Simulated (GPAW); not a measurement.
# InAg (Pm-3m) in GPAW: settings compared

Aim: see how the results for InAg move with the level of theory and the settings. Levels: PBEsol, LDA. Tasks: band structure, equation of state.

Everything below comes from runs of GPAW 26.7.0. Logs are shortened: lines on timing, memory, paths and dates and some standing lists are left out, and cuts for length are marked. The log counts tension as positive stress, the text compression.

## Step 1: The crystal as given

The structure is cubic, space group Pm-3m (No. 221). Conventional cell: a = 3.465 Å, b = 3.465 Å, c = 3.465 Å, α = 90.00°, β = 90.00°, γ = 90.00°. In (site symmetry m-3m) is surrounded by 8 Ag at 3.00 Å. Ag (site symmetry m-3m) is surrounded by 8 In at 3.00 Å.

The cell comes from a database or a generator and needn't be the stable form of this composition.

## Step 2: Band structure, PBEsol

run.py reads:

```python
from ase import Atoms
from ase.dft.bandgap import bandgap
from ase.io import write
from ase.units import GPa
from gpaw import GPAW, PW, setup_paths

setup_paths.insert(0, '.')

atoms = Atoms(['In', 'Ag'],
              cell=[[3.46478866, 0.0, 0.0],
                    [0.0, 3.46478866, 0.0],
                    [0.0, 0.0, 3.46478866]],
              scaled_positions=[[0.5, 0.5, 0.5],
                                [0.0, 0.0, 0.0]],
              pbc=True)

calc = GPAW(mode=PW(600),
            xc='PBEsol',
            kpts={'size': (8, 8, 8), 'gamma': True},
            occupations={'name': 'fermi-dirac', 'width': 0.05},
            nbands=27,
            convergence={'density': 1e-05, 'energy': 1e-05},
            maxiter=150,
            txt='gpaw.txt')
atoms.calc = calc
energy = atoms.get_potential_energy()
forces = atoms.get_forces()
stress = atoms.get_stress()
calc.write('gs.gpw')
write('result.traj', atoms)
print(f'Energy: {energy:.6f} eV')
print('Forces (eV/A):')
print(forces.round(4))
print('Stress (GPa):', (stress / GPa).round(3))
print('Fermi level:', round(calc.get_fermi_level(), 4), 'eV')
print(f'Gap: {bandgap(calc)[0]:.4f} eV, direct: {bandgap(calc, direct=True)[0]:.4f} eV')

path = atoms.cell.bandpath('GXMGRX,MR', npoints=60, eps=1e-4)
bs_calc = calc.fixed_density(kpts=path, symmetry='off', nbands=40,
                             convergence={'bands': 'CBM+6.0', 'eigenstates': 1e-6}, txt='bands.txt')
bs = bs_calc.band_structure()
bs.write('bs.json')
print(f'Gap on the path: {bandgap(bs_calc)[0]:.4f} eV')
```

Potentials or basis: PAW data sets generated in the run's folder for this functional, pw.

On the command line:

```console
> gpaw-setup -f PBEsol Ag In
> OMP_NUM_THREADS=1 python run.py
```

gpaw.txt:

```text
__  _  _
 | _ |_)|_||  |
 |__||  | ||/\| - 26.7.0

Input parameters:
  mode=PW(ecut=600.0),
  convergence={'density': 1e-05, 'energy': 1e-05},
  kpts=MonkhorstPack(size=(8, 8, 8), gamma=True),
  maxiter=150,
  nbands=27,
  occupations=Occupations(name='fermi-dirac', width=0.05),
  xc=XC(name='PBEsol')

Diagonalizing LCAO Hamiltonian
Converting LCAO to pw mode
   .--------.
  /|        |
 * |        |
 | |  In    |
 | .--------.
 |/        /
 Ag-------*

Atoms  # Å, Bohr magnetons
|   | symbol |        x |        y |        z |    initial magnetic moments |
|---|--------|----------|----------|----------|-----------------------------|
| 0 |     In | 1.732394 | 1.732394 | 1.732394 | ( 0.0000,  0.0000,  0.0000) |
| 1 |     Ag | 0.000000 | 0.000000 | 0.000000 | ( 0.0000,  0.0000,  0.0000) |

Unit cell  # Å
| periodic |        x |        y |        z |  lengths |    angles |
|----------|----------|----------|----------|----------|-----------|
|      yes | 3.464789 | 0.000000 | 0.000000 | 3.464789 | 90.000000 |
|      yes | 0.000000 | 3.464789 | 0.000000 | 3.464789 | 90.000000 |
|      yes | 0.000000 | 0.000000 | 3.464789 | 3.464789 | 90.000000 |

Number of symmetries: 48
Symmetry operations  # r_c * U_cc + t_c -> r_c
|    | kind |            matrix            |
|----|------|------------------------------|
|  0 |  E   |  1, 0, 0,  0, 1, 0,  0, 0, 1 |
|  1 |  σ   |  1, 0, 0,  0, 1, 0,  0, 0,-1 |
|  2 |  σ   |  1, 0, 0,  0, 0, 1,  0, 1, 0 |
|  3 |  C4  |  1, 0, 0,  0, 0, 1,  0,-1, 0 |
|  4 |  C4  |  1, 0, 0,  0, 0,-1,  0, 1, 0 |
|  5 |  σ   |  1, 0, 0,  0, 0,-1,  0,-1, 0 |
|  6 |  σ   |  1, 0, 0,  0,-1, 0,  0, 0, 1 |
|  7 |  C2  |  1, 0, 0,  0,-1, 0,  0, 0,-1 |
|  8 |  σ   |  0, 1, 0,  1, 0, 0,  0, 0, 1 |
|  9 |  C2  |  0, 1, 0,  1, 0, 0,  0, 0,-1 |
| 10 |  C3  |  0, 1, 0,  0, 0, 1,  1, 0, 0 |
| 11 |  S6  |  0, 1, 0,  0, 0, 1, -1, 0, 0 |
| 12 |  S6  |  0, 1, 0,  0, 0,-1,  1, 0, 0 |
| 13 |  C3  |  0, 1, 0,  0, 0,-1, -1, 0, 0 |
| 14 |  C4  |  0, 1, 0, -1, 0, 0,  0, 0, 1 |
| 15 |  S4  |  0, 1, 0, -1, 0, 0,  0, 0,-1 |
| 16 |  C3  |  0, 0, 1,  1, 0, 0,  0, 1, 0 |
| 17 |  S6  |  0, 0, 1,  1, 0, 0,  0,-1, 0 |
| 18 |  σ   |  0, 0, 1,  0, 1, 0,  1, 0, 0 |
| 19 |  C4  |  0, 0, 1,  0, 1, 0, -1, 0, 0 |
| 20 |  C2  |  0, 0, 1,  0,-1, 0,  1, 0, 0 |
| 21 |  S4  |  0, 0, 1,  0,-1, 0, -1, 0, 0 |
| 22 |  S6  |  0, 0, 1, -1, 0, 0,  0, 1, 0 |
| 23 |  C3  |  0, 0, 1, -1, 0, 0,  0,-1, 0 |
| 24 |  S6  |  0, 0,-1,  1, 0, 0,  0, 1, 0 |
| 25 |  C3  |  0, 0,-1,  1, 0, 0,  0,-1, 0 |
| 26 |  C4  |  0, 0,-1,  0, 1, 0,  1, 0, 0 |
| 27 |  σ   |  0, 0,-1,  0, 1, 0, -1, 0, 0 |
| 28 |  S4  |  0, 0,-1,  0,-1, 0,  1, 0, 0 |
| 29 |  C2  |  0, 0,-1,  0,-1, 0, -1, 0, 0 |
| 30 |  C3  |  0, 0,-1, -1, 0, 0,  0, 1, 0 |
| 31 |  S6  |  0, 0,-1, -1, 0, 0,  0,-1, 0 |
| 32 |  C4  |  0,-1, 0,  1, 0, 0,  0, 0, 1 |
| 33 |  S4  |  0,-1, 0,  1, 0, 0,  0, 0,-1 |
| 34 |  S6  |  0,-1, 0,  0, 0, 1,  1, 0, 0 |
| 35 |  C3  |  0,-1, 0,  0, 0, 1, -1, 0, 0 |
| 36 |  C3  |  0,-1, 0,  0, 0,-1,  1, 0, 0 |
| 37 |  S6  |  0,-1, 0,  0, 0,-1, -1, 0, 0 |
| 38 |  σ   |  0,-1, 0, -1, 0, 0,  0, 0, 1 |
| 39 |  C2  |  0,-1, 0, -1, 0, 0,  0, 0,-1 |
| 40 |  σ   | -1, 0, 0,  0, 1, 0,  0, 0, 1 |
| 41 |  C2  | -1, 0, 0,  0, 1, 0,  0, 0,-1 |
| 42 |  C2  | -1, 0, 0,  0, 0, 1,  0, 1, 0 |
| 43 |  S4  | -1, 0, 0,  0, 0, 1,  0,-1, 0 |
| 44 |  S4  | -1, 0, 0,  0, 0,-1,  0, 1, 0 |
| 45 |  C2  | -1, 0, 0,  0, 0,-1,  0,-1, 0 |
| 46 |  C2  | -1, 0, 0,  0,-1, 0,  0, 0, 1 |
| 47 |  i   | -1, 0, 0,  0,-1, 0,  0, 0,-1 |

BZ-sampling:
  Number of BZ points: 512
  Number of IBZ points: 35

  Monkhorst-Pack size: [8, 8, 8]
  Monkhorst-Pack shift: [0.0625, 0.0625, 0.0625]

K-points  # in reciprocal-cell coordinates
|     |                                coordinates |     weight |
|-----|--------------------------------------------|------------|
|   0 | (  0.00000000,   0.00000000,   0.00000000) | 0.00195312 |
|   1 | (  0.12500000,   0.00000000,   0.00000000) | 0.01171875 |
|   2 | (  0.12500000,   0.12500000,   0.00000000) | 0.02343750 |
|   3 | (  0.12500000,   0.12500000,   0.12500000) | 0.01562500 |
|   4 | (  0.25000000,   0.00000000,   0.00000000) | 0.01171875 |
|   5 | (  0.25000000,   0.12500000,   0.00000000) | 0.04687500 |
|   6 | (  0.25000000,   0.12500000,   0.12500000) | 0.04687500 |
|   7 | (  0.25000000,   0.25000000,   0.00000000) | 0.02343750 |
|   8 | (  0.25000000,   0.25000000,   0.12500000) | 0.04687500 |
|   9 | (  0.25000000,   0.25000000,   0.25000000) | 0.01562500 |
| ... |                                            |            |
|  34 | (  0.50000000,   0.50000000,   0.50000000) | 0.00195312 |

Plane wave coefficients: 1406
Cutoff: 600.0 eV

Spin-components: 1 (collinear spins)
Bands:           27
Projectors:      12
Spin-degeneracy: 2
Datatype:        complex128

Parallelization:
  kpt:    1
  domain: 1
  band:   1

Density:
  Valence electrons: 30.0
  Components: 1
  Grid points: [20 20 20]
  Charge: 0.0  # |e|

Potential:
  Grid points: [20 20 20]

species:
  In:
    name:    Indium
    Z:       49.0
    valence: 13
    core:    36
    charge:  0.0  # [|e|]
    compensation charges:
      type: gauss
      rc: 0.36  # [Å]
      lmax: 2
    cutoffs:
      filter: 2.09  # [Å]
      core: 2.48  # [Å]
    projectors
    | kind |    occ | energy [eV] | rcut [Å] |
    |------|--------|-------------|----------|
    |   5s |  2.000 |      -8.248 |    1.185 |
    |   5p |  1.000 |      -2.521 |    1.244 |
    |   4d | 10.000 |     -18.596 |    1.148 |
    |    s |        |      18.964 |    1.185 |
    |    p |        |      24.691 |    1.244 |
    |    d |        |       8.615 |    1.148 |

    Using partial waves for In as LCAO basis

  Ag:
    name:    Silver
    Z:       47.0
    valence: 17
    core:    30
    charge:  0.0  # [|e|]
    compensation charges:
      type: gauss
      rc: 0.40  # [Å]
      lmax: 2
    cutoffs:
      filter: 2.35  # [Å]
      core: 2.19  # [Å]
    projectors
    | kind |    occ | energy [eV] | rcut [Å] |
    |------|--------|-------------|----------|
    |   5s |  1.000 |      -4.417 |    1.286 |
    |   4p |  6.000 |     -58.524 |    1.328 |
    |   5p |  0.000 |      -0.670 |    1.328 |
    |   4d | 10.000 |      -7.455 |    1.180 |
    |    s |        |      22.795 |    1.286 |
    |    d |        |      19.756 |    1.180 |

    Using partial waves for Ag as LCAO basis

Reference energy: -304431.576800  # eV

eigensolver:
  PPCG
  Converge bands: occupied
  niter=2

density mixing:
  MSR1-Mixer
  Pratt-step length: 0.05
  Maximum mixing coefficient: 0.75
  Old densities: 10
  SVD Regularization: 0.005
  Good broyden scale: 1.0
  Trust region scale: 1.0
  Backstep threshold: 4.0
  History deletion threshold: 6.0
  Fourier metric: weight=20.0, sigma=0.015

occupation numbers:
  Fermi-Dirac:
    width: 0.0500  # eV

poisson solver:
  ecut: 4800.0  # eV

xc functional:
  name: PBEsol with 2 nearest neighbor stencil

convergence criteria:
- Maximum integral of absolute [dens]ity change: 1e-05 electrons / valence electron
- Maximum [total energy] change in last 3 cyles: 1e-05 eV / valence electron
- Maximum integral of absolute [eigenst]ate change: 4e-08 eV^2 / valence electron
maximum number of iterations: 150

SCF iterations
|iter     | |      energy | eigst |  dens |
|---------|-|-------------|-------|-------|
|iter:   1| |   -7.034217 | -0.36 |       |
|iter:   2| |   -6.897990 | -2.65 | -1.32 |
|iter:   3| |   -6.586826 | -2.55 | -1.38 |
|iter:   4| |   -6.575720 | -3.62 | -1.89 |
|iter:   5| |   -6.572389 | -3.99 | -2.16 |
|iter:   6| |   -6.572374 | -5.21 | -3.04 |
|iter:   7| |   -6.572378c| -6.87 | -3.95 |
|iter:   8| |   -6.572380c| -7.30 | -4.33 |
|iter:   9| |   -6.572380c| -8.37c| -5.29c|

Converged in 9 steps
Energy contributions relative to reference atoms: (reference = -304431.576800)

Energy contributions:
  Kinetic:           6.307229
  Coulomb:          -6.595202
  Zero:              0.333658
  External:          0.000000
  Xc:               -6.615961
  Entropy:          -0.004207
  Spinorbit:         0.000000
  ----------------------------
  Free energy:      -6.574483
  Extrapolated:     -6.572380

dipole moment: (-10.854935, -10.854935, -10.854935)  # |e|*Ang

Fermi level: 7.997
Eigenvalues  # (at kpt = [0.000, 0.000, 0.000])
| band index |      eig [eV] | occ [0-2] |
|------------|---------------|-----------|
|          0 |       -47.954 |     2.000 |
|        ... |               |           |
|          6 |        -6.434 |     2.000 |
|          7 |        -6.434 |     2.000 |
|          8 |        -1.518 |     2.000 |
|          9 |         2.613 |     2.000 |
|         10 |         2.613 |     2.000 |
|         11 |         3.441 |     2.000 |
[... 8 lines left out ...]
|         20 |        23.100 |     0.000 |
|         21 |        23.100 |     0.000 |
|        ... |               |           |
|         26 |        27.343 |     0.000 |

No gap
No difference between direct/indirect transitions

Forces  # eV/Ang
|        x |       y |       z |
|----------|---------|---------|
| -0.00000 | 0.00000 | 0.00000 |  # In   0
| -0.00000 | 0.00000 | 0.00000 |  # Ag   1

Stress tensor  # eV/Ang^3
|        x |        y |        z |
|----------|----------|----------|
| 0.017738 | 0.000000 | 0.000000 |
| 0.000000 | 0.017738 | 0.000000 |
| 0.000000 | 0.000000 | 0.017738 |

# Writing to gs.gpw (mode='')
```

Wall time 49 s (1 thread of AMD EPYC 7R43 (Zen 3), shared host); peak memory 0.26 GiB.

Results:

```
Free energy             : -6.5745 eV
Pressure                : -2.8 GPa
Band gap along the path : none (metal or under the smearing width)
```

Levels at the corners of the path, in eV from the Fermi level:
| point | band 12 | band 13 | band 14 | band 15 | band 16 | band 17 | band 18 | band 19 |
| --- | --- | --- | --- | --- | --- | --- | --- | --- |
| Γ | -4.56 | -4.56 | -4.56 | 3.11 | 3.11 | 3.11 | 6.11 | 8.35 |
| X | -5.04 | -5.04 | -4.59 | -3.42 | 7.17 | 7.17 | 8.57 | 8.57 |
| M | -4.77 | -4.23 | -2.52 | -2.52 | -1.16 | 0.32 | 7.76 | 10.00 |
| Γ | -4.56 | -4.56 | -4.56 | 3.11 | 3.11 | 3.11 | 6.11 | 8.35 |
| R | -4.21 | -4.21 | -1.21 | 2.29 | 2.29 | 2.29 | 2.55 | 2.55 |
| X | -5.04 | -5.04 | -4.59 | -3.42 | 7.17 | 7.17 | 8.57 | 8.57 |
| M | -4.77 | -4.23 | -2.52 | -2.52 | -1.16 | 0.32 | 7.76 | 10.00 |
| R | -4.21 | -4.21 | -1.21 | 2.29 | 2.29 | 2.29 | 2.55 | 2.55 |

Caveat: spin-orbit coupling is left out, which moves the levels of the heavy elements.

## Step 3: Band structure, LDA

run.py: that of step 2 with these lines changed.

```diff
@@ -4,5 +4,3 @@
 from ase.units import GPa
-from gpaw import GPAW, PW, setup_paths
-
-setup_paths.insert(0, '.')
+from gpaw import GPAW, PW
 
@@ -17,3 +15,3 @@
 calc = GPAW(mode=PW(600),
-            xc='PBEsol',
+            xc='LDA',
             kpts={'size': (8, 8, 8), 'gamma': True},
```

Potentials or basis: the program's PAW data sets (release 1.2.1) made for this functional, pw.

On the command line:

```console
> OMP_NUM_THREADS=1 python run.py
```

Wall time 41 s (1 thread of AMD EPYC 7R43 (Zen 3), shared host); peak memory 0.26 GiB.

It converged, with:

```
Free energy             : -7.2570 eV
Pressure                : -5.6 GPa
Band gap along the path : none (metal or under the smearing width)
```

Levels at the corners of the path, in eV from the Fermi level:
| point | band 13 | band 14 | band 15 | band 16 | band 17 | band 18 |
| --- | --- | --- | --- | --- | --- | --- |
| Γ | -4.53 | -4.53 | 3.11 | 3.11 | 3.11 | 5.96 |
| X | -5.02 | -4.56 | -3.40 | 7.15 | 7.15 | 8.55 |
| M | -4.20 | -2.46 | -2.46 | -1.20 | 0.31 | 7.69 |
| Γ | -4.53 | -4.53 | 3.11 | 3.11 | 3.11 | 5.96 |
| R | -4.18 | -1.33 | 2.34 | 2.34 | 2.34 | 2.62 |
| X | -5.02 | -4.56 | -3.40 | 7.15 | 7.15 | 8.55 |
| M | -4.20 | -2.46 | -2.46 | -1.20 | 0.31 | 7.69 |
| R | -4.18 | -1.33 | 2.34 | 2.34 | 2.34 | 2.62 |

Caveat: spin-orbit coupling is left out, which moves the levels of the heavy elements.

## Step 4: Equation of state, LDA

run.py reads:

```python
from ase import Atoms
from ase.eos import EquationOfState
from ase.io import Trajectory
from ase.units import GPa
from gpaw import GPAW, PW

atoms = Atoms(['In', 'Ag'],
              cell=[[3.46478866, 0.0, 0.0],
                    [0.0, 3.46478866, 0.0],
                    [0.0, 0.0, 3.46478866]],
              scaled_positions=[[0.5, 0.5, 0.5],
                                [0.0, 0.0, 0.0]],
              pbc=True)

traj = Trajectory('eos.traj', 'w')
volumes, energies = [], []
for x in [0.94, 0.96, 0.98, 1.0, 1.02, 1.04, 1.06]:
    a = atoms.copy()
    a.set_cell(atoms.cell * x**(1 / 3), scale_atoms=True)
    calc = GPAW(mode=PW(600),
                xc='LDA',
                kpts={'size': (8, 8, 8), 'gamma': True},
                occupations={'name': 'fermi-dirac', 'width': 0.05},
                nbands=27,
                convergence={'density': 1e-05, 'energy': 1e-05},
                maxiter=150,
                txt=f'eos-{x:.2f}.txt')
    a.calc = calc
    energies.append(a.get_potential_energy(force_consistent=True))
    volumes.append(a.get_volume())
    p = -a.get_stress()[:3].mean() / GPa
    calc.write(f'eos-{x:.2f}.gpw')
    traj.write(a)
    print(f'{x:.2f} {volumes[-1]:10.4f} A^3 {energies[-1]:14.6f} eV {p:9.3f} GPa', flush=True)

v0, e0, B = EquationOfState(volumes, energies, eos='birchmurnaghan').fit()
print(f'V0 = {v0:.4f} A^3, E0 = {e0:.6f} eV, B0 = {B / GPa:.2f} GPa')
```

On the command line:

```console
> OMP_NUM_THREADS=1 python run.py
```

Run time: 2.2 min. Hardware: 1 thread of AMD EPYC 7R43 (Zen 3), shared host; peak memory 0.22 GiB.

Results (log left out):

```yaml
Equilibrium_volume: "19.16 Å³/atom (rough: see the caveat)"
Bulk_modulus: 86 GPa (rough)
```

Energy against volume, from the lowest point:
```csv
volume (Å³/atom),energy (meV/atom)
19.549,0.00
19.965,6.25
20.381,16.17
20.797,29.18
21.213,44.82
21.629,62.72
22.045,82.54
```

Caveat: the minimum lies near or beyond the end of the volumes run.

## Step 5: For comparison

An earlier run on the cell as given: functional PBEsol; potentials or basis PAW data sets generated in the run's folder for this functional; cutoff 600 eV; basis pw; k mesh 8 × 8 × 8; occupations fermi-dirac, width 0.05 eV; no spin polarisation.

* Pressure: -2.8 GPa
* Band gap on the k mesh: none (metal or under the smearing width)

## Step 6: Overview

| task | level | potentials or basis | band path | band points | pressure (GPa) |
| --- | --- | --- | --- | --- | --- |
| band structure | PBEsol | PAW data sets generated in the run's folder for this functional, pw | GXMGRX,MR | 60 | -2.8 |
| band structure | LDA | the program's PAW data sets (release 1.2.1) made for this functional, pw | GXMGRX,MR | 60 | -5.6 |
| equation of state | LDA | the program's PAW data sets (release 1.2.1) made for this functional, pw | - | - | - |
| single point | PBEsol | PAW data sets generated in the run's folder for this functional, pw | - | - | -2.8 |

Alike in all rows: no spin polarisation; cell as given; k mesh 8 × 8 × 8; cutoff (eV) 600; smearing fermi-dirac 0.05 eV.

Caveats: spin-orbit coupling is left out, which moves the levels of the heavy elements (some runs); the minimum lies near or beyond the end of the volumes run (some runs).

Total energies depend on the potentials used, so only differences within one code and one set of settings carry meaning.
